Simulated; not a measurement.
# CoHO (triplet): B2PLYP, PBE-QIDH, RPA-PBE over vertical spin and charge gaps, def2-TZVPP

How well do these functionals follow the top wave-function level for CoHO (triplet) over vertical spin and charge gaps?

Method: def2-TZVPP, all electrons in the functionals, frozen cores in the correlation of double hybrids and RPA; program: unnamed code, Gaussian basis.

Plan: B2PLYP, PBE-QIDH, RPA-PBE, at charge 0, triplet; charge 0, singlet; charge 0, quintet; charge 1, doublet; charge 1, quartet (not every functional at every point).

4 further runs of the same task are left out: 4 set aside as unsound or not needed.

### 1 What is computed

The geometry is a PBE0/def2-TZVP stationary point (not a proven minimum).

3 atoms, charge 0, spin multiplicity 3.

Atoms are counted from 1 here; the program's logs count them from 0.

Bond lengths: Co1–O2 1.569 Å, Co1–H3 1.489 Å. Angles: O2–Co1–H3 104.4°.

No dispersion term is added.

The geometry shown and the zero of energy belong to the point charge 0, triplet. The yardstick, UCCSD(T), and other wave-function levels (R restricted, U unrestricted, valence and pair active spaces) come from earlier runs.

### 2 B2PLYP, charge 0, triplet

Contents of in.yaml:

```yaml
crystal:
  periodic: [false, false, false]
  atoms:
    - {symbol: Co, position_ang: [0.000000, -0.043234, 0.323378]}
    - {symbol: O, position_ang: [0.000000, 0.073109, -1.241595]}
    - {symbol: H, position_ang: [0.000000, 1.367368, 0.800755]}
basis:
  gaussian: {orbitals: def2-TZVPP}
magnetization: {spin_polarized: true, initial_magnetization: 2}
hamiltonian: {xc: {name: B2PLYP}}
correlation: {electrons: outside_noble_gas}
```

Run with:

```
dft run in.yaml --threads 2 --pin off --events-out ev --progress --plain --max-ram 23808MiB --backend cuda --devices 0, --max-vram 18GiB
```

The program printed:

```text
Functional definition: B2PLYP
  name "B2PLYP"
  cite "Grimme, J. Chem. Phys. 124, 034108 (2006) doi:10.1063/1.2148954"
  cite "Becke, Phys. Rev. A 38, 3098 (1988) doi:10.1103/PhysRevA.38.3098"
  cite "Lee, Yang & Parr, Phys. Rev. B 37, 785 (1988) doi:10.1103/PhysRevB.37.785"
  parameter a = 0.53
  parameter c = 0.27
  exchange = (1 - a)*b88_x + a*exact_x
  correlation = (1 - c)*lyp_c + c*(mp2_os + mp2_ss)
739 factors; integrals over basis functions are off by at most 1.0e-3 eV
mean field evaluation 1: about -39669.1895 eV, gradient 3.6e1 eV
mean field evaluation 2: about -39669.3120 eV, gradient 3.6e1 eV
mean field evaluation 4: about -39671.6735 eV, gradient 2.3e1 eV
mean field evaluation 8: about -39673.3325 eV, gradient 9.8e-1 eV
mean field evaluation 16: about -39674.1765 eV, gradient 1.1e-1 eV
mean field evaluation 32: about -39644.8153 eV, gradient 3.0e1 eV
mean field evaluation 64: about -39673.8770 eV, gradient 9.7e0 eV
mean field evaluation 96: about -39674.0623 eV, gradient 7.3e-1 eV
mean field evaluation 128: about -39674.1117 eV, gradient 9.2e-5 eV
mean field evaluation 160: about -39671.8413 eV, gradient 3.6e0 eV
mean field evaluation 192: about -39672.6445 eV, gradient 1.3e-2 eV
mean field evaluation 224: about -39670.6932 eV, gradient 1.7e1 eV
mean field evaluation 256: about -39674.1294 eV, gradient 2.1e-1 eV
mean field evaluation 288: about -39672.1712 eV, gradient 5.8e0 eV
mean field -39674.18132631 eV, -1457.9992716159 hartree, gradient 3.6e-6 eV, S^2 2.679089; 12 other end points of the search recorded, 0 dependent functions left out
10 core orbitals not correlated: weight in the atoms' cores, before any rotation towards them, 0.999 or more for the frozen orbitals, at most 0.001 for the correlated occupied ones
reference -39674.18144854 eV, -1457.9992761079 hartree; 9, 7 occupied and 90, 92 virtual orbitals, 739 factors
second order -19.27082465 eV of doubles, -0.00000000 eV of singles
Total energy: -39679.38457120 eV, -1458.1904873387 hartree
```

Wall time 25 s (1 × H100 (card shared with other runs) with 2 threads of AMD EPYC 7R13, shared host); peak host memory 0.79 GiB.

From the report: ⟨S²⟩ of the determinant 2.679 (pure triplet: 2.00). The determinant is far from a pure spin state, so its energy mixes those of several spin states (harmless only where they are near-degenerate, as at dissociation).

### 3 B2PLYP, charge 0, singlet

Edit in.yaml of step 2 so:

```diff
@@ -8,3 +8,3 @@
   gaussian: {orbitals: def2-TZVPP}
-magnetization: {spin_polarized: true, initial_magnetization: 2}
+magnetization: {spin_polarized: true, initial_magnetization: 0}
 hamiltonian: {xc: {name: B2PLYP}}
```

Run with:

```
dft run in.yaml --threads 1 --pin off --events-out ev --progress --plain --max-ram 3968MiB --backend cpu
```

The program printed:

```text
Functional definition: B2PLYP
  name "B2PLYP"
  cite "Grimme, J. Chem. Phys. 124, 034108 (2006) doi:10.1063/1.2148954"
  cite "Becke, Phys. Rev. A 38, 3098 (1988) doi:10.1103/PhysRevA.38.3098"
  cite "Lee, Yang & Parr, Phys. Rev. B 37, 785 (1988) doi:10.1103/PhysRevB.37.785"
  parameter a = 0.53
  parameter c = 0.27
  exchange = (1 - a)*b88_x + a*exact_x
  correlation = (1 - c)*lyp_c + c*(mp2_os + mp2_ss)
739 factors; integrals over basis functions are off by at most 1.0e-3 eV
mean field evaluation 1: about -39668.3380 eV, gradient 3.4e1 eV
mean field evaluation 2: about -39668.4549 eV, gradient 3.4e1 eV
mean field evaluation 4: about -39670.5678 eV, gradient 2.3e1 eV
mean field evaluation 8: about -39672.1482 eV, gradient 1.1e0 eV
mean field evaluation 16: about -39672.1650 eV, gradient 3.0e-2 eV
mean field evaluation 32: about -39672.1651 eV, gradient 2.2e-5 eV
mean field evaluation 64: about -39673.4105 eV, gradient 4.8e-3 eV
mean field evaluation 96: about -39672.7468 eV, gradient 1.2e0 eV
mean field evaluation 128: about -39670.3926 eV, gradient 1.3e1 eV
mean field evaluation 160: about -39673.4015 eV, gradient 3.2e-1 eV
mean field evaluation 192: about -39673.3668 eV, gradient 4.4e-1 eV
mean field evaluation 224: about -39673.0255 eV, gradient 2.9e-1 eV
mean field evaluation 256: about -39673.3681 eV, gradient 1.4e-1 eV
mean field evaluation 288: about -39673.1640 eV, gradient 1.7e-1 eV
mean field evaluation 320: about -39673.0566 eV, gradient 6.3e-1 eV
mean field evaluation 352: about -39672.0243 eV, gradient 2.0e1 eV
mean field evaluation 384: about -39673.2342 eV, gradient 1.8e-5 eV
mean field evaluation 416: about -39673.4105 eV, gradient 2.7e-6 eV
mean field evaluation 448: about -39673.3952 eV, gradient 2.3e0 eV
mean field evaluation 480: about -39673.4082 eV, gradient 1.4e-1 eV
mean field evaluation 512: about -39673.2341 eV, gradient 3.2e-2 eV
mean field evaluation 544: about -39673.4059 eV, gradient 3.6e-1 eV
mean field -39673.41048304 eV, -1457.9709436484 hartree, gradient 1.8e-6 eV, S^2 1.624803; 20 other end points of the search recorded, 0 dependent functions left out
10 core orbitals not correlated: weight in the atoms' cores, before any rotation towards them, 0.999 or more for the frozen orbitals, at most 0.001 for the correlated occupied ones
reference -39673.41060799 eV, -1457.9709482400 hartree; 8, 8 occupied and 91, 91 virtual orbitals, 739 factors
second order -20.78762124 eV of doubles, -0.00000000 eV of singles
Total energy: -39679.02326572 eV, -1458.1772096073 hartree
```

Wall time 2.1 min (1 thread of AMD EPYC 7R13, shared host); peak memory 0.32 GiB.

From the report: ⟨S²⟩ of the determinant 1.625 (pure singlet: 0.00). The determinant is far from a pure spin state, so its energy mixes those of several spin states (harmless only where they are near-degenerate, as at dissociation).

From charge 0, triplet: +8.3 kcal/mol.

### 4 B2PLYP, charge 0, quintet

Edit in.yaml of step 3 so:

```diff
@@ -8,3 +8,3 @@
   gaussian: {orbitals: def2-TZVPP}
-magnetization: {spin_polarized: true, initial_magnetization: 0}
+magnetization: {spin_polarized: true, initial_magnetization: 4}
 hamiltonian: {xc: {name: B2PLYP}}
```

Run with:

```
dft run in.yaml --threads 2 --pin off --events-out ev --progress --plain --max-ram 23808MiB --backend cuda --devices 0, --max-vram 18GiB
```

The program printed:

```text
Functional definition: B2PLYP
  name "B2PLYP"
  cite "Grimme, J. Chem. Phys. 124, 034108 (2006) doi:10.1063/1.2148954"
  cite "Becke, Phys. Rev. A 38, 3098 (1988) doi:10.1103/PhysRevA.38.3098"
  cite "Lee, Yang & Parr, Phys. Rev. B 37, 785 (1988) doi:10.1103/PhysRevB.37.785"
  parameter a = 0.53
  parameter c = 0.27
  exchange = (1 - a)*b88_x + a*exact_x
  correlation = (1 - c)*lyp_c + c*(mp2_os + mp2_ss)
739 factors; integrals over basis functions are off by at most 1.0e-3 eV
mean field evaluation 1: about -39670.5448 eV, gradient 3.0e1 eV
mean field evaluation 2: about -39670.7083 eV, gradient 3.0e1 eV
mean field evaluation 4: about -39672.9262 eV, gradient 2.2e1 eV
mean field evaluation 8: about -39674.0453 eV, gradient 7.7e-1 eV
mean field evaluation 16: about -39674.0830 eV, gradient 4.5e-2 eV
mean field evaluation 32: about -39674.1169 eV, gradient 3.7e-1 eV
mean field evaluation 64: about -39674.1093 eV, gradient 2.2e-6 eV
mean field evaluation 96: about -39674.1271 eV, gradient 1.7e0 eV
mean field -39674.16069236 eV, -1457.9985133322 hartree, gradient 2.1e-6 eV, S^2 6.045708; 8 other end points of the search recorded, 0 dependent functions left out
10 core orbitals not correlated: weight in the atoms' cores, before any rotation towards them, 0.999 or more for the frozen orbitals, at most 0.001 for the correlated occupied ones
reference -39674.16081925 eV, -1457.9985179952 hartree; 10, 6 occupied and 89, 93 virtual orbitals, 739 factors
second order -19.89732013 eV of doubles, -0.00000000 eV of singles
Total energy: -39679.53309568 eV, -1458.1959455128 hartree
```

It took 6 s on 1 × H100 (card shared with other runs) with 2 threads of AMD EPYC 7R13, shared host; peak host memory 0.8 GiB.

From the report: ⟨S²⟩ of the determinant 6.046 (pure quintet: 6.00).

From charge 0, triplet: -3.4 kcal/mol.

### 5 B2PLYP, charge 1, doublet

Edit in.yaml of step 4 so:

```diff
@@ -8,3 +8,4 @@
   gaussian: {orbitals: def2-TZVPP}
-magnetization: {spin_polarized: true, initial_magnetization: 4}
+total_charge: 1
+magnetization: {spin_polarized: true, initial_magnetization: 1}
 hamiltonian: {xc: {name: B2PLYP}}
```

The command is unchanged.

The program printed:

```text
Functional definition: B2PLYP
  name "B2PLYP"
  cite "Grimme, J. Chem. Phys. 124, 034108 (2006) doi:10.1063/1.2148954"
  cite "Becke, Phys. Rev. A 38, 3098 (1988) doi:10.1103/PhysRevA.38.3098"
  cite "Lee, Yang & Parr, Phys. Rev. B 37, 785 (1988) doi:10.1103/PhysRevB.37.785"
  parameter a = 0.53
  parameter c = 0.27
  exchange = (1 - a)*b88_x + a*exact_x
  correlation = (1 - c)*lyp_c + c*(mp2_os + mp2_ss)
739 factors; integrals over basis functions are off by at most 1.0e-3 eV
mean field evaluation 1: about -39633.0512 eV, gradient 1.2e2 eV
mean field evaluation 2: about -39633.1899 eV, gradient 1.2e2 eV
mean field evaluation 4: about -39617.0365 eV, gradient 1.3e2 eV
mean field evaluation 8: about -39662.7099 eV, gradient 3.6e0 eV
mean field evaluation 16: about -39664.0294 eV, gradient 2.5e0 eV
mean field evaluation 32: about -39653.7869 eV, gradient 3.0e1 eV
mean field evaluation 64: about -39664.3888 eV, gradient 2.8e-2 eV
mean field evaluation 96: about -39662.1511 eV, gradient 1.6e0 eV
mean field evaluation 128: about -39662.5440 eV, gradient 2.6e0 eV
mean field evaluation 160: about -39660.9849 eV, gradient 1.5e1 eV
mean field evaluation 192: about -39664.0685 eV, gradient 1.5e0 eV
mean field evaluation 224: about -39663.3439 eV, gradient 7.4e0 eV
mean field evaluation 256: about -39664.7830 eV, gradient 8.2e-1 eV
mean field evaluation 288: about -39662.8983 eV, gradient 2.0e1 eV
mean field evaluation 320: about -39651.7094 eV, gradient 2.5e1 eV
mean field evaluation 352: about -39664.6782 eV, gradient 7.1e-2 eV
mean field evaluation 384: about -39664.8016 eV, gradient 6.7e-2 eV
mean field evaluation 416: about -39617.8348 eV, gradient 6.0e1 eV
mean field evaluation 448: about -39663.2950 eV, gradient 2.8e-1 eV
mean field -39664.80594840 eV, -1457.6547328327 hartree, gradient 2.2e-6 eV, S^2 2.102454; 17 other end points of the search recorded, 0 dependent functions left out
10 core orbitals not correlated: weight in the atoms' cores, before any rotation towards them, 0.999 or more for the frozen orbitals, at most 0.001 for the correlated occupied ones
reference -39664.80605719 eV, -1457.6547368304 hartree; 8, 7 occupied and 91, 92 virtual orbitals, 739 factors
second order -18.10059868 eV of doubles, -0.00000000 eV of singles
Total energy: -39669.69321883 eV, -1457.8343367081 hartree
```

It took 23 s on 1 × H100 (card shared with other runs) with 2 threads of AMD EPYC 7R13, shared host; peak host memory 0.79 GiB.

From the report: ⟨S²⟩ of the determinant 2.102 (pure doublet: 0.75). The determinant is far from a pure spin state, so its energy mixes those of several spin states (harmless only where they are near-degenerate, as at dissociation).

From charge 0, triplet: +223.5 kcal/mol.

### 6 B2PLYP, charge 1, quartet

Edit in.yaml of step 5 so:

```diff
@@ -9,3 +9,3 @@
 total_charge: 1
-magnetization: {spin_polarized: true, initial_magnetization: 1}
+magnetization: {spin_polarized: true, initial_magnetization: 3}
 hamiltonian: {xc: {name: B2PLYP}}
```

The command is unchanged.

The program printed:

```text
Functional definition: B2PLYP
  name "B2PLYP"
  cite "Grimme, J. Chem. Phys. 124, 034108 (2006) doi:10.1063/1.2148954"
  cite "Becke, Phys. Rev. A 38, 3098 (1988) doi:10.1103/PhysRevA.38.3098"
  cite "Lee, Yang & Parr, Phys. Rev. B 37, 785 (1988) doi:10.1103/PhysRevB.37.785"
  parameter a = 0.53
  parameter c = 0.27
  exchange = (1 - a)*b88_x + a*exact_x
  correlation = (1 - c)*lyp_c + c*(mp2_os + mp2_ss)
739 factors; integrals over basis functions are off by at most 1.0e-3 eV
mean field evaluation 1: about -39631.5968 eV, gradient 1.3e2 eV
mean field evaluation 2: about -39631.7558 eV, gradient 1.3e2 eV
mean field evaluation 4: about -39628.6212 eV, gradient 1.2e2 eV
mean field evaluation 8: about -39664.1270 eV, gradient 8.6e0 eV
mean field evaluation 16: about -39664.8353 eV, gradient 5.3e-1 eV
mean field evaluation 32: about -39664.9965 eV, gradient 3.4e-1 eV
mean field evaluation 64: about -39661.3733 eV, gradient 1.4e1 eV
mean field evaluation 96: about -39654.0223 eV, gradient 2.1e1 eV
mean field evaluation 128: about -39664.7420 eV, gradient 6.1e0 eV
mean field evaluation 160: about -39607.8209 eV, gradient 6.3e1 eV
mean field evaluation 192: about -39662.7166 eV, gradient 2.7e-1 eV
mean field -39665.02384708 eV, -1457.6627404613 hartree, gradient 3.2e-6 eV, S^2 4.155516; 10 other end points of the search recorded, 0 dependent functions left out
10 core orbitals not correlated: weight in the atoms' cores, before any rotation towards them, 0.999 or more for the frozen orbitals, at most 0.001 for the correlated occupied ones
reference -39665.02395669 eV, -1457.6627444894 hartree; 9, 6 occupied and 90, 93 virtual orbitals, 739 factors
second order -19.77035377 eV of doubles, -0.00000000 eV of singles
Total energy: -39670.36195221 eV, -1457.8589122064 hartree
```

Wall time 6.5 s (1 × H100 (card shared with other runs) with 2 threads of AMD EPYC 7R13, shared host); peak host memory 0.8 GiB.

From the report: ⟨S²⟩ of the determinant 4.156 (pure quartet: 3.75).

From charge 0, triplet: +208.1 kcal/mol.

### 7 PBE-QIDH, charge 0, triplet

Edit in.yaml of step 6 so:

```diff
@@ -8,5 +8,4 @@
   gaussian: {orbitals: def2-TZVPP}
-total_charge: 1
-magnetization: {spin_polarized: true, initial_magnetization: 3}
-hamiltonian: {xc: {name: B2PLYP}}
+magnetization: {spin_polarized: true, initial_magnetization: 2}
+hamiltonian: {xc: {name: PBE-QIDH}}
 correlation: {electrons: outside_noble_gas}
```

Launched as before.

The program printed:

```text
Functional definition: PBE-QIDH
  name "PBE-QIDH"
  cite "Brémond, Sancho-García, Pérez-Jiménez & Adamo, J. Chem. Phys. 141, 031101 (2014) doi:10.1063/1.4890314"
  cite "Perdew, Burke & Ernzerhof, Phys. Rev. Lett. 77, 3865 (1996) doi:10.1103/PhysRevLett.77.3865"
  parameter a = 3^(-1/3)
  parameter c = 1/3
  exchange = (1 - a)*pbe_x + a*exact_x
  correlation = (1 - c)*pbe_c + c*(mp2_os + mp2_ss)
739 factors; integrals over basis functions are off by at most 1.0e-3 eV
mean field evaluation 1: about -39660.7109 eV, gradient 3.7e1 eV
mean field evaluation 2: about -39660.7118 eV, gradient 3.7e1 eV
mean field evaluation 4: about -39664.0614 eV, gradient 1.4e1 eV
mean field evaluation 8: about -39665.1074 eV, gradient 1.3e0 eV
mean field evaluation 16: about -39666.5892 eV, gradient 8.6e-2 eV
mean field evaluation 32: about -39639.1283 eV, gradient 3.2e1 eV
mean field evaluation 64: about -39665.8702 eV, gradient 9.3e-3 eV
mean field evaluation 96: about -39666.0491 eV, gradient 6.9e-2 eV
mean field evaluation 128: about -39663.6675 eV, gradient 4.1e-1 eV
mean field evaluation 160: about -39665.9086 eV, gradient 1.7e0 eV
mean field evaluation 192: about -39666.5578 eV, gradient 2.9e-1 eV
mean field evaluation 224: about -39666.5082 eV, gradient 3.0e-1 eV
mean field -39666.58945012 eV, -1457.7202753118 hartree, gradient 2.8e-6 eV, S^2 2.810961; 11 other end points of the search recorded, 0 dependent functions left out
10 core orbitals not correlated: weight in the atoms' cores, before any rotation towards them, 0.999 or more for the frozen orbitals, at most 0.001 for the correlated occupied ones
reference -39666.58946098 eV, -1457.7202757110 hartree; 9, 7 occupied and 90, 92 virtual orbitals, 739 factors
second order -16.31418226 eV of doubles, -0.00000000 eV of singles
Total energy: -39672.02752173 eV, -1457.9201207577 hartree
```

It took 41 s on 1 × H100 (card shared with other runs) with 2 threads of AMD EPYC 7R13, shared host; peak host memory 0.78 GiB.

From the report: ⟨S²⟩ of the determinant 2.811 (pure triplet: 2.00). The determinant is far from a pure spin state, so its energy mixes those of several spin states (harmless only where they are near-degenerate, as at dissociation).

### 8 PBE-QIDH, charge 1, doublet

Edit in.yaml of step 7 so:

```diff
@@ -8,3 +8,4 @@
   gaussian: {orbitals: def2-TZVPP}
-magnetization: {spin_polarized: true, initial_magnetization: 2}
+total_charge: 1
+magnetization: {spin_polarized: true, initial_magnetization: 1}
 hamiltonian: {xc: {name: PBE-QIDH}}
```

Launched as before.

The program printed:

```text
Functional definition: PBE-QIDH
  name "PBE-QIDH"
  cite "Brémond, Sancho-García, Pérez-Jiménez & Adamo, J. Chem. Phys. 141, 031101 (2014) doi:10.1063/1.4890314"
  cite "Perdew, Burke & Ernzerhof, Phys. Rev. Lett. 77, 3865 (1996) doi:10.1103/PhysRevLett.77.3865"
  parameter a = 3^(-1/3)
  parameter c = 1/3
  exchange = (1 - a)*pbe_x + a*exact_x
  correlation = (1 - c)*pbe_c + c*(mp2_os + mp2_ss)
739 factors; integrals over basis functions are off by at most 1.0e-3 eV
mean field evaluation 1: about -39625.5266 eV, gradient 1.2e2 eV
mean field evaluation 2: about -39625.5277 eV, gradient 1.2e2 eV
mean field evaluation 4: about -39631.9877 eV, gradient 9.4e1 eV
mean field evaluation 8: about -39653.8366 eV, gradient 4.9e0 eV
mean field evaluation 16: about -39655.3550 eV, gradient 3.4e0 eV
mean field evaluation 32: about -39641.7684 eV, gradient 3.5e1 eV
mean field evaluation 64: about -39609.3534 eV, gradient 4.7e1 eV
mean field evaluation 96: about -39657.2260 eV, gradient 5.5e-2 eV
mean field evaluation 128: about -39657.2185 eV, gradient 1.4e-1 eV
mean field evaluation 160: about -39656.1644 eV, gradient 1.2e0 eV
mean field evaluation 192: about -39656.6562 eV, gradient 1.1e1 eV
mean field evaluation 224: about -39657.0867 eV, gradient 9.9e-1 eV
mean field evaluation 256: about -39644.6710 eV, gradient 2.8e1 eV
mean field evaluation 288: about -39655.6186 eV, gradient 5.2e0 eV
mean field evaluation 320: about -39652.0145 eV, gradient 1.2e1 eV
mean field evaluation 352: about -39656.2212 eV, gradient 1.7e0 eV
mean field evaluation 384: about -39656.3024 eV, gradient 9.3e-2 eV
mean field evaluation 416: about -39657.1550 eV, gradient 2.9e-1 eV
mean field evaluation 448: about -39606.3712 eV, gradient 5.8e1 eV
mean field -39657.22600037 eV, -1457.3761748803 hartree, gradient 2.8e-6 eV, S^2 2.242624; 18 other end points of the search recorded, 0 dependent functions left out
10 core orbitals not correlated: weight in the atoms' cores, before any rotation towards them, 0.999 or more for the frozen orbitals, at most 0.001 for the correlated occupied ones
reference -39657.22600847 eV, -1457.3761751782 hartree; 8, 7 occupied and 91, 92 virtual orbitals, 739 factors
second order -15.41624638 eV of doubles, -0.00000000 eV of singles
Total energy: -39662.36475727 eV, -1457.5650207132 hartree
```

Wall time 22 s (1 × H100 (card shared with other runs) with 2 threads of AMD EPYC 7R13, shared host); peak host memory 0.79 GiB.

From the report: ⟨S²⟩ of the determinant 2.243 (pure doublet: 0.75). The determinant is far from a pure spin state, so its energy mixes those of several spin states (harmless only where they are near-degenerate, as at dissociation).

From charge 0, triplet: +222.8 kcal/mol.

(Part 1 of 2 ends here.)
